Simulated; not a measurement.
**BSiGe+ (singlet): from Hartree-Fock to the top rungs, cc-pVDZ**

How much of the correlation energy of BSiGe+ (singlet) does each wave-function method recover here?

Method: cc-pVDZ, core rule «outside noble gas», up to 20 orbitals frozen; program: unnamed code, Gaussian basis.

To be run: UHF; CCSD(T) on RHF; CCSD(T) on UHF; BCCD(T) on RHF; CISD; CCSDT(Q) on RHF; CCSDT(Q) on UHF; CASSCF and MRCISD+Q, 8 electrons in 8 orbitals; CASSCF and MRCISD+Q(relaxed), 8 electrons in 8 orbitals; CASSCF and NEVPT2, 8 electrons in 8 orbitals.

21 further runs of the same task are left out: 8 that didn't finish, 13 set aside as unsound or not needed.

### 1 What is computed

The geometry is a PBE0/def2-TZVP stationary point (not a proven minimum) of the parent state, kept for this charge and spin. No spin-orbit coupling is included. The filled d shell of Ge may be among the frozen orbitals whatever the setting's name suggests; the logs give the count.

3 atoms, charge 1, spin multiplicity 1.

Atoms are counted from 1 here; the program's logs count them from 0.

Bond lengths: Ge1–B2 1.930 Å, Ge1–Si3 2.495 Å, B2–Si3 1.836 Å. Angles: B2–Ge1–Si3 46.9°, Ge1–B2–Si3 83.0°, Ge1–Si3–B2 50.1°.

In the tables R marks a restricted determinant and U an unrestricted one; 'frontier' is the active space of 8 electrons in 8 orbitals; energies count from the table's Hartree-Fock row.

### 2 UHF

in.yaml

```yaml
crystal:
  periodic: [false, false, false]
  atoms:
    - {symbol: Ge, position_ang: [0.000000, -0.086054, 0.763499]}
    - {symbol: B, position_ang: [0.000000, 1.232394, -0.645353]}
    - {symbol: Si, position_ang: [0.000000, -0.251817, -1.726289]}
basis:
  gaussian: {orbitals: cc-pVDZ}
total_charge: 1
magnetization: {spin_polarized: true, initial_magnetization: 0}
hamiltonian: {xc: hf}
output: {orbitals: {seedname: orbitals}}
```

The run is started by

```bash
> dft run in.yaml --threads 1 --pin off --events-out ev --progress --plain --max-ram 2393MiB
```

Standard output:

```text
Functional definition: HF
  name "HF"
  cite "Fock, Z. Phys. 61, 126 (1930) doi:10.1007/BF01340294"
  parent pbe
  exchange = exact_x
  correlation = 0
647 factors; integrals over basis functions are off by at most 7.1e-4 eV
mean field evaluation 1: about -64992.6451 eV, gradient 1.2e1 eV
mean field evaluation 2: about -64992.8686 eV, gradient 1.2e1 eV
mean field evaluation 4: about -64994.0164 eV, gradient 1.6e0 eV
mean field evaluation 8: about -64994.0578 eV, gradient 2.8e-1 eV
mean field evaluation 16: about -64994.0676 eV, gradient 8.5e-5 eV
mean field evaluation 32: about -64995.1777 eV, gradient 4.2e-3 eV
mean field evaluation 64: about -64994.5054 eV, gradient 1.6e0 eV
mean field evaluation 96: about -64994.9352 eV, gradient 2.9e-1 eV
mean field evaluation 128: about -64995.1777 eV, gradient 6.2e-4 eV
mean field evaluation 160: about -64995.2351 eV, gradient 1.5e-1 eV
mean field evaluation 192: about -64995.2367 eV, gradient 1.3e-1 eV
mean field evaluation 224: about -64995.1751 eV, gradient 2.7e-1 eV
mean field evaluation 256: about -64994.2743 eV, gradient 4.0e0 eV
mean field evaluation 288: about -64994.8766 eV, gradient 6.2e-1 eV
mean field evaluation 320: about -64994.9159 eV, gradient 3.7e-1 eV
mean field evaluation 352: about -64994.9715 eV, gradient 2.4e-1 eV
mean field evaluation 384: about -64992.9423 eV, gradient 1.2e1 eV
mean field evaluation 416: about -64993.2746 eV, gradient 3.4e0 eV
mean field evaluation 448: about -64994.0676 eV, gradient 9.7e-4 eV
mean field -64995.26913073 eV, -2388.5320851787 hartree, gradient 7.7e-6 eV, S^2 1.761830; 9 other end points of the search recorded, 0 dependent functions left out
reference -64995.26913073 eV, -2388.5320851787 hartree; 25, 25 occupied and 34, 34 virtual orbitals, 647 factors
Total energy: -64995.26913073 eV, -2388.5320851787 hartree
```

It took 11 s on 1 thread of Arm Neoverse V1, shared host.

From the report: ⟨S²⟩ of the determinant 1.762 (pure singlet: 0.00). The determinant is far from a pure spin state, so its energy mixes those of several spin states (harmless only where they are near-degenerate, as at dissociation).

The unrestricted solution breaks the spin symmetry, so the restricted determinant is unstable here.

### 3 CCSD(T) on RHF

Edit in.yaml of step 2 so:

```diff
@@ -9,4 +9,3 @@
 total_charge: 1
-magnetization: {spin_polarized: true, initial_magnetization: 0}
-hamiltonian: {xc: hf}
-output: {orbitals: {seedname: orbitals}}
+magnetization: {spin_polarized: false}
+correlation: {method: ccsd_t, electrons: outside_noble_gas}
```

Same command.

Standard output (excerpt; [...] marks lines left out):

```text
Functional definition: HF
  name "HF"
  cite "Fock, Z. Phys. 61, 126 (1930) doi:10.1007/BF01340294"
  parent pbe
[...]
647 factors; integrals over basis functions are off by at most 7.1e-4 eV
[...]
mean field -64994.06759777 eV, -2388.4879296569 hartree, gradient 2.0e-6 eV, S^2 0.000000; 13 other end points of the search recorded, 0 dependent functions left out; unrestricted orbitals would lower it
[...]
determinant -64994.06759777 eV, -2388.4879296569 hartree, with singles and doubles -65001.48674373 eV, -2388.7605782419 hartree
determinant -64993.46871809 eV, -2388.4659212346 hartree, with singles and doubles -65000.26425223 eV, -2388.7156525078 hartree
determinant -64993.41572390 eV, -2388.4639737338 hartree, with singles and doubles -64999.69957828 eV, -2388.6949011230 hartree
unrestricted determinant -64995.26913073 eV, -2388.5320851786 hartree, S^2 1.7618
20 core orbitals not correlated: weight in the atoms' cores, before any rotation towards them, 1.000 or more for the frozen orbitals, at most 0.000 for the correlated occupied ones
reference -64994.06759777 eV, -2388.4879296569 hartree; 5, 5 occupied and 34, 34 virtual orbitals, 647 factors
second order -6.90370465 eV of doubles, -0.00000000 eV of singles
cycle   1  -7.41442512 eV  change    4.7e-3 eV  update   9.9e-3
[...]
cycle  11  -7.42723052 eV  change   -8.2e-6 eV  update   7.9e-6
perturbative correction -0.68869982 eV, -0.0253092514 hartree
Total energy: -65002.18352811 eV, -2388.7861845955 hartree
```

Run time: 11 s. Hardware: 1 thread of Arm Neoverse V1, shared host.

From the report: correlation -8.1159 eV; T1 0.061; largest double amplitude 0.13.

### 4 CCSD(T) on UHF

Edit in.yaml of step 3 so:

```diff
@@ -9,3 +9,3 @@
 total_charge: 1
-magnetization: {spin_polarized: false}
+magnetization: {spin_polarized: true, initial_magnetization: 0}
 correlation: {method: ccsd_t, electrons: outside_noble_gas}
```

Same command.

Standard output (excerpt; [...] marks lines left out):

```text
Functional definition: HF
  name "HF"
  cite "Fock, Z. Phys. 61, 126 (1930) doi:10.1007/BF01340294"
  parent pbe
[...]
647 factors; integrals over basis functions are off by at most 7.1e-4 eV
[...]
mean field -64995.26913073 eV, -2388.5320851787 hartree, gradient 7.0e-6 eV, S^2 1.761831; 28 other end points of the search recorded, 0 dependent functions left out
determinant -64995.26913073 eV, -2388.5320851787 hartree, with singles and doubles -65001.31346110 eV, -2388.7542102227 hartree
determinant -64995.17773770 eV, -2388.5287265467 hartree, with singles and doubles -65001.51548503 eV, -2388.7616344653 hartree
determinant -64995.09735567 eV, -2388.5257725616 hartree, with singles and doubles -65001.05043089 eV, -2388.7445440408 hartree
determinant -64994.96840442 eV, -2388.5210336907 hartree, with singles and doubles -65001.22792360 eV, -2388.7510667776 hartree
[...]
determinant -64995.17773770 eV, -2388.5287265467 hartree, with singles and doubles -65001.55976644 eV, -2388.7632617769 hartree
determinant -64995.09735567 eV, -2388.5257725616 hartree, with singles and doubles -65001.06594160 eV, -2388.7451140490 hartree
determinant -64994.96840442 eV, -2388.5210336907 hartree, with singles and doubles -65001.23437142 eV, -2388.7513037307 hartree
determinant -64994.93343439 eV, -2388.5197485656 hartree, with singles and doubles -65001.06697904 eV, -2388.7451521741 hartree
20 core orbitals not correlated: weight in the atoms' cores, before any rotation towards them, 1.000 or more for the frozen orbitals, at most 0.000 for the correlated occupied ones
reference -64995.17773770 eV, -2388.5287265467 hartree; 5, 5 occupied and 34, 34 virtual orbitals, 647 factors
second order -5.40153260 eV of doubles, -0.00000000 eV of singles
cycle   1  -6.38202715 eV  change    1.6e-6 eV  update   4.2e-6
perturbative correction -0.55614422 eV, -0.0204379230 hartree
Total energy: -65002.11590907 eV, -2388.7836996417 hartree
```

Run time: 98 s. Hardware: 1 thread of Arm Neoverse V1, shared host.

From the report: ⟨S²⟩ of the determinant 1.145 (pure singlet: 0.00); correlation -6.9382 eV; T1 0.100; largest double amplitude 0.09. The determinant is far from a pure spin state, so its energy mixes those of several spin states (harmless only where they are near-degenerate, as at dissociation).

### 5 BCCD(T) on RHF

Edit in.yaml of step 4 so:

```diff
@@ -9,3 +9,3 @@
 total_charge: 1
-magnetization: {spin_polarized: true, initial_magnetization: 0}
-correlation: {method: ccsd_t, electrons: outside_noble_gas}
+magnetization: {spin_polarized: false}
+correlation: {method: bccd_t, electrons: outside_noble_gas}
```

Same command.

Standard output (excerpt; [...] marks lines left out):

```text
Functional definition: HF
  name "HF"
  cite "Fock, Z. Phys. 61, 126 (1930) doi:10.1007/BF01340294"
  parent pbe
[...]
647 factors; integrals over basis functions are off by at most 7.1e-4 eV
[...]
mean field -64994.06759777 eV, -2388.4879296569 hartree, gradient 2.0e-6 eV, S^2 0.000000; 13 other end points of the search recorded, 0 dependent functions left out; unrestricted orbitals would lower it
[...]
determinant -64994.06759777 eV, -2388.4879296569 hartree, with singles and doubles -65001.48674373 eV, -2388.7605782419 hartree
determinant -64993.46871809 eV, -2388.4659212346 hartree, with singles and doubles -65000.26425223 eV, -2388.7156525078 hartree
determinant -64993.41572390 eV, -2388.4639737338 hartree, with singles and doubles -64999.69957828 eV, -2388.6949011230 hartree
unrestricted determinant -64995.26913073 eV, -2388.5320851786 hartree, S^2 1.7618
20 core orbitals not correlated: weight in the atoms' cores, before any rotation towards them, 1.000 or more for the frozen orbitals, at most 0.000 for the correlated occupied ones
reference -64994.06759777 eV, -2388.4879296569 hartree; 5, 5 occupied and 34, 34 virtual orbitals, 647 factors
second order -6.90370465 eV of doubles, -0.00000000 eV of singles
cycle   1  -7.35320703 eV  change    6.6e-2 eV  update   2.6e-2
[...]
cycle  14  -7.37317270 eV  change   -7.5e-6 eV  update   5.2e-6
perturbative correction -0.73975663 eV, -0.0271855547 hartree
Total energy: -65002.18052710 eV, -2388.7860743105 hartree
```

Wall time 12 s (1 thread of Arm Neoverse V1, shared host).

From the report: correlation -8.1129 eV; largest double amplitude 0.13.

### 6 CISD

Edit in.yaml of step 5 so:

```diff
@@ -9,3 +9,2 @@
 total_charge: 1
-magnetization: {spin_polarized: false}
-correlation: {method: bccd_t, electrons: outside_noble_gas}
+correlation: {active_space: {ras: {orbitals: [5, 0, 34], electrons: 10, max_holes: 2, max_particles: 2}, fixed_orbitals: true}}
```

Launched as before.

Standard output (excerpt; [...] marks lines left out):

```text
Functional definition: HF
  name "HF"
  cite "Fock, Z. Phys. 61, 126 (1930) doi:10.1007/BF01340294"
  parent pbe
[...]
647 factors; integrals over basis functions are off by at most 7.1e-4 eV
[...]
mean field -64994.06759777 eV, -2388.4879296569 hartree, gradient 2.0e-6 eV, S^2 0.000000; 12 other end points of the search recorded, 0 dependent functions left out
reference -64994.06759777 eV, -2388.4879296569 hartree; 25, 25 occupied and 34, 34 virtual orbitals, 647 factors
state -65000.55383759 eV, -2388.7262945736 hartree
Total energy: -65000.55383759 eV, -2388.7262945736 hartree
```

Wall time 6 s (1 thread of Arm Neoverse V1, shared host).

From the report: 21,025 determinants.

### 7 CCSDT(Q) on RHF

Edit in.yaml of step 6 so:

```diff
@@ -9,2 +9,3 @@
 total_charge: 1
-correlation: {active_space: {ras: {orbitals: [5, 0, 34], electrons: 10, max_holes: 2, max_particles: 2}, fixed_orbitals: true}}
+magnetization: {spin_polarized: false}
+correlation: {method: ccsdt_q, electrons: outside_noble_gas}
```

Launched as before.

Standard output (excerpt; [...] marks lines left out):

```text
Functional definition: HF
  name "HF"
  cite "Fock, Z. Phys. 61, 126 (1930) doi:10.1007/BF01340294"
  parent pbe
[...]
1155 factors; integrals over basis functions are off by at most 1.5e-7 eV
[...]
mean field -64994.06768938 eV, -2388.4879330235 hartree, gradient 3.6e-10 eV, S^2 0.000000; 13 other end points of the search recorded, 0 dependent functions left out; unrestricted orbitals would lower it
[...]
determinant -64994.06768938 eV, -2388.4879330235 hartree, with singles and doubles -65001.48683937 eV, -2388.7605817567 hartree
determinant -64993.46880829 eV, -2388.4659245493 hartree, with singles and doubles -65000.26432271 eV, -2388.7156550979 hartree
determinant -64993.41579614 eV, -2388.4639763885 hartree, with singles and doubles -64999.69966872 eV, -2388.6949044467 hartree
unrestricted determinant -64995.26922670 eV, -2388.5320887055 hartree, S^2 1.7618
20 core orbitals not correlated: weight in the atoms' cores, before any rotation towards them, 1.000 or more for the frozen orbitals, at most 0.000 for the correlated occupied ones
reference -64994.06768938 eV, -2388.4879330235 hartree; 5, 5 occupied and 34, 34 virtual orbitals, 1155 factors
second order -6.90372433 eV of doubles, -0.00000000 eV of singles
cycle   1  -6.82174925 eV  change    8.2e-2 eV  update   1.7e-1
[...]
cycle  27  -8.12226555 eV  change   -7.7e-7 eV  update   6.5e-7
perturbative correction -0.10504871 eV, -0.0038604687 hartree
Total energy: -65002.29500364 eV, -2388.7902812458 hartree
```

Wall time 26 s (1 thread of Arm Neoverse V1, shared host).

From the report: correlation -8.2273 eV; T1 0.066; largest double amplitude 0.17.

(Continued in part 2 of 2.)
